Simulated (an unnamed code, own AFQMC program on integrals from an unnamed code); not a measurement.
# Ge₂H₃ (doublet): AFQMC on the coupled-cluster ladder at scale of all distances = 1.129, cc-pVDZ, part 2 of 2

unnamed code, Gaussian basis, and an in-house AFQMC program on its integrals; all values are calculated; cc-pVDZ, frozen cores.

## Step 9: Phaseless AFQMC, CISD trial on ROHF

It reads the integrals that the CCSD(T) run on this determinant wrote.

On the command line:

```
afqmc ham --method phaseless --trial cisd --walkers 60 --populations 1 --least-time 40 --time-step 0.005 --steps-per-block 50 --equilibration-blocks 28 --max-blocks 300 --target-error 0.0004 --factor-cut 1e-05 --start spin_pure --seed 6656 --release-times 0.24,0.51,0.99,1.62,2.4 --release-step 0.03 --release-every 4 --taylor-order 6
```

The log of the run:

```text
orbitals 41  electrons 6 5  factors 323 of 787
reference energy -4152.32952503 Eh
CCSD correlation -0.20440072 Eh in 12 cycles, weight of the determinant in the CISD state 0.8496
energy of the start -4152.533921 Eh
 block  time / (1/Eh)  mean weight  energy / Eh
     1     0.250  1.0011  -4152.530225
     2     0.500  1.0008  -4152.530563
     3     0.750  1.0004  -4152.531537
     4     1.000  0.9987  -4152.532354
     5     1.250  0.9990  -4152.533081
     6     1.500  0.9989  -4152.535760
     7     1.750  1.0006  -4152.537640
     8     2.000  0.9998  -4152.538129
     9     2.250  0.9981  -4152.537593
    10     2.500  0.9986  -4152.538454
    11     2.750  1.0002  -4152.538403
    16     4.000  1.0012  -4152.541949
    21     5.250  1.0009  -4152.544460
    26     6.500  0.9998  -4152.537795
    31     7.750  0.9999  -4152.549105
    36     9.000  1.0014  -4152.542477
    41    10.250  0.9981  -4152.539732
    46    11.500  1.0002  -4152.539326
    51    12.750  1.0002  -4152.545311
    56    14.000  0.9981  -4152.542231
    61    15.250  1.0000  -4152.540897
    66    16.500  1.0001  -4152.542063
    71    17.750  0.9986  -4152.539393
    76    19.000  1.0007  -4152.537761
    81    20.250  0.9983  -4152.544834
    86    21.500  1.0013  -4152.536886
    91    22.750  1.0006  -4152.540988
    96    24.000  1.0006  -4152.544140
   101    25.250  0.9993  -4152.539584
   106    26.500  0.9993  -4152.538859
   111    27.750  1.0032  -4152.538375
   116    29.000  1.0007  -4152.536929
   121    30.250  1.0004  -4152.543959
   126    31.500  0.9998  -4152.540466
   131    32.750  1.0004  -4152.543229
   136    34.000  1.0009  -4152.545317
   141    35.250  0.9982  -4152.538101
   146    36.500  0.9980  -4152.542341
   151    37.750  1.0001  -4152.537308
   156    39.000  0.9996  -4152.540052
   161    40.250  1.0021  -4152.539678
   166    41.500  1.0005  -4152.536902
   171    42.750  0.9999  -4152.540882
   176    44.000  1.0013  -4152.537554
   181    45.250  1.0010  -4152.537793
   186    46.500  1.0015  -4152.537623
   191    47.750  0.9998  -4152.548523
   196    49.000  0.9994  -4152.543053
   201    50.250  0.9991  -4152.537914
   206    51.500  0.9992  -4152.535413
   211    52.750  0.9976  -4152.540509
   216    54.000  0.9987  -4152.537432
blocks merged  error / Eh  count
     1  0.000242  190
     2  0.000303  95
     4  0.000387  47
     8  0.000400  23
    16  0.000527  11
released: time / (1/Eh)  energy / Eh  error  mean overlap
  0.24  -4152.541186  0.000430  1.0047
  0.51  -4152.541748  0.000461  0.9891
  0.99  -4152.541236  0.000358  0.9753
  1.62  -4152.541496  0.000413  0.9574
  2.40  -4152.541777  0.000512  0.9637
energy -4152.540589 +/- 0.000400 Eh
```

Energy -112996.3859 ± 0.0109 eV. Caveats: constraint bias not in the error.

## Step 10: CCSD(T) on UHF

Contents of in.yaml:

```yaml
crystal:
  periodic: [false, false, false]
  atoms:
    - {symbol: Ge, position_ang: [-0.002246, 0.000001, 1.363267]}
    - {symbol: Ge, position_ang: [-0.001560, -0.000001, -1.446866]}
    - {symbol: H, position_ang: [1.693763, -0.000015, 1.793029]}
    - {symbol: H, position_ang: [-0.709743, 1.403892, 2.115909]}
    - {symbol: H, position_ang: [-0.709769, -1.403877, 2.115910]}
basis:
  gaussian: {orbitals: cc-pVDZ}
magnetization: {spin_polarized: true, initial_magnetization: 1}
correlation: {method: ccsd_t, electrons: outside_noble_gas, hamiltonian_folder: ham}
```

On the command line:

```
dft run in.yaml --threads 1 --pin off --events-out ev --progress --plain --max-ram 1382MiB
```

The log of the run (excerpt; [...] marks lines left out):

```text
Functional definition: HF
  name "HF"
  cite "Fock, Z. Phys. 61, 126 (1930) doi:10.1007/BF01340294"
  parent pbe
[...]
787 factors; integrals over basis functions are off by at most 1.1e-3 eV
[...]
mean field -112990.73871966 eV, -4152.3330600740 hartree, gradient 1.4e-6 eV, S^2 0.765949; 16 other end points of the search recorded, 0 dependent functions left out
determinant -112990.73871966 eV, -4152.3330600740 hartree, with singles and doubles -112996.21055314 eV, -4152.5341462453 hartree
determinant -112990.70935427 eV, -4152.3319809157 hartree, with singles and doubles -112996.17972823 eV, -4152.5330134511 hartree
determinant -112989.60462177 eV, -4152.2913827454 hartree, with singles and doubles -112994.67100006 eV, -4152.4775687132 hartree
determinant -112989.40253935 eV, -4152.2839563534 hartree, with singles and doubles -112994.54775320 eV, -4152.4730394747 hartree
[...]
determinant -112988.22536075 eV, -4152.2406958377 hartree, with singles and doubles -112993.71711201 eV, -4152.4425139741 hartree
determinant -112988.14800321 eV, -4152.2378530007 hartree, with singles and doubles -112993.61928554 eV, -4152.4389189176 hartree
determinant -112990.73871966 eV, -4152.3330600740 hartree, with singles and doubles -112996.21043432 eV, -4152.5341418791 hartree
determinant -112990.70935427 eV, -4152.3319809157 hartree, with singles and doubles -112996.17961903 eV, -4152.5330094378 hartree
28 core orbitals not correlated: weight in the atoms' cores, before any rotation towards them, 1.000 or more for the frozen orbitals, at most 0.000 for the correlated occupied ones
reference -112990.73871966 eV, -4152.3330600740 hartree; 6, 5 occupied and 35, 36 virtual orbitals, 787 factors
second order -4.26509723 eV of doubles, -0.00000000 eV of singles
cycle   1  -5.47171926 eV  change   -4.6e-6 eV  update   2.0e-6
perturbative correction -0.16212736 eV, -0.0059580705 hartree
Total energy: -112996.37256628 eV, -4152.5401001185 hartree
```

Wall time 16 s (1 thread of AMD EPYC 9R45 (Zen 5), shared host).

From the report: ⟨S²⟩ of the determinant 0.766 (pure doublet: 0.75); correlation -5.6338 eV; T1 0.015; largest double amplitude 0.10.

This run also writes the integrals to the folder ham.

## Step 11: Phaseless AFQMC, CISD trial on UHF

It reads the integrals that the CCSD(T) run on this determinant wrote.

On the command line:

```
afqmc ham --method phaseless --trial cisd --walkers 60 --populations 1 --least-time 40 --time-step 0.005 --steps-per-block 50 --equilibration-blocks 28 --max-blocks 300 --target-error 0.0004 --factor-cut 1e-05 --start spin_pure --seed 6656 --release-times 0.24,0.51,0.99,1.62,2.4 --release-step 0.03 --release-every 4 --taylor-order 6
```

The log of the run:

```text
orbitals 41  electrons 6 5  factors 323 of 787
reference energy -4152.33306007 Eh
CCSD correlation -0.20108184 Eh in 15 cycles, weight of the determinant in the CISD state 0.8517
energy of the start -4152.533793 Eh
 block  time / (1/Eh)  mean weight  energy / Eh
     1     0.250  1.0011  -4152.530369
     2     0.500  1.0008  -4152.530836
     3     0.750  1.0004  -4152.531840
     4     1.000  0.9987  -4152.532656
     5     1.250  0.9990  -4152.533398
     6     1.500  0.9989  -4152.536015
     7     1.750  1.0006  -4152.537892
     8     2.000  0.9998  -4152.538350
     9     2.250  0.9981  -4152.537631
    10     2.500  0.9987  -4152.538639
    11     2.750  1.0003  -4152.538647
    16     4.000  1.0012  -4152.542113
    21     5.250  1.0009  -4152.544605
    26     6.500  0.9997  -4152.537365
    31     7.750  0.9997  -4152.545352
    36     9.000  1.0013  -4152.542962
    41    10.250  0.9981  -4152.539790
    46    11.500  1.0003  -4152.541348
    51    12.750  1.0004  -4152.546836
    56    14.000  0.9981  -4152.545535
    61    15.250  0.9999  -4152.540156
    66    16.500  1.0006  -4152.542046
    71    17.750  0.9983  -4152.543796
    76    19.000  1.0009  -4152.538900
    81    20.250  0.9982  -4152.546609
    86    21.500  1.0018  -4152.539428
    91    22.750  1.0009  -4152.540479
    96    24.000  1.0005  -4152.540981
   101    25.250  0.9994  -4152.539480
   106    26.500  0.9977  -4152.544181
   111    27.750  1.0028  -4152.542381
   116    29.000  1.0007  -4152.537628
   121    30.250  0.9997  -4152.540519
   126    31.500  0.9999  -4152.535873
   131    32.750  1.0004  -4152.537936
   136    34.000  1.0020  -4152.539462
   141    35.250  0.9975  -4152.537909
   146    36.500  0.9987  -4152.544638
   151    37.750  0.9999  -4152.539754
   156    39.000  1.0001  -4152.537846
   161    40.250  1.0024  -4152.539042
   166    41.500  1.0005  -4152.541606
   171    42.750  1.0006  -4152.544472
   176    44.000  1.0013  -4152.540522
   181    45.250  1.0001  -4152.543374
   186    46.500  1.0011  -4152.538063
   191    47.750  0.9994  -4152.549661
   196    49.000  1.0000  -4152.543184
   201    50.250  0.9995  -4152.538659
   206    51.500  0.9997  -4152.541189
   211    52.750  0.9998  -4152.534665
   216    54.000  0.9989  -4152.538042
   221    55.250  1.0007  -4152.544046
   226    56.500  0.9998  -4152.538718
blocks merged  error / Eh  count
     1  0.000234  200
     2  0.000295  100
     4  0.000355  50
     8  0.000392  25
    16  0.000466  12
released: time / (1/Eh)  energy / Eh  error  mean overlap
  0.24  -4152.541433  0.000449  1.0110
  0.51  -4152.541875  0.000381  1.0017
  0.99  -4152.541225  0.000364  0.9940
  1.62  -4152.541686  0.000441  0.9693
  2.40  -4152.541263  0.000504  0.9947
energy -4152.540979 +/- 0.000392 Eh
```

Hardware: 1 thread of AMD EPYC 9R45 (Zen 5), shared host.

Energy -112996.3965 ± 0.0107 eV. Caveats: constraint bias not in the error.

## Step 12: AFQMC on the ladder

On the ROHF determinant, counted from CCSD(T) (a yardstick, not exact):

```csv
level,energy (eV),from CCSD(T) (kcal/mol),statistical error (kcal/mol)
HF,-112990.6425,+132.07,
MP2,-112995.0041,+31.49,
CCSD,-112996.2046,+3.81,
CCSD(T),-112996.3696,0.00,
"Phaseless AFQMC, CISD trial, step 0.005, 60 walkers",-112996.3859,-0.37,0.25
```

On the UHF determinant, counted from CCSD(T) (a yardstick, not exact):

```csv
level,energy (eV),from CCSD(T) (kcal/mol),statistical error (kcal/mol)
HF,-112990.7387,+129.92,
MP2,-112995.0038,+31.56,
CCSD,-112996.2104,+3.74,
CCSD(T),-112996.3726,0.00,
"Phaseless AFQMC, CISD trial, step 0.005, 60 walkers",-112996.3965,-0.55,0.25
```

The functionals' totals stand on their own zeros and serve differences with other points: PBE -113063.798 eV; r2SCAN -113080.193 eV; PBE0 -113066.655 eV; B3LYP -113083.751 eV; wB97M-V -113074.301 eV; B2PLYP -113058.064 eV.

## Step 13: Results

This closing draws on all 2 parts.

| quantity | value |
| --- | --- |
| Phaseless AFQMC, CISD trial on ROHF from CCSD(T) | -0.37 ± 0.25 kcal/mol |
| Phaseless AFQMC, CISD trial on UHF from CCSD(T) | -0.55 ± 0.25 kcal/mol |

**Reading.** On ROHF the phaseless walk with the CISD trial lies -0.37 kcal/mol from CCSD(T), within three error bars. On UHF the phaseless walk with the CISD trial lies -0.55 kcal/mol from CCSD(T), within three error bars. Error bars are statistical and leave out the constraint, the time step and what remains of the start.
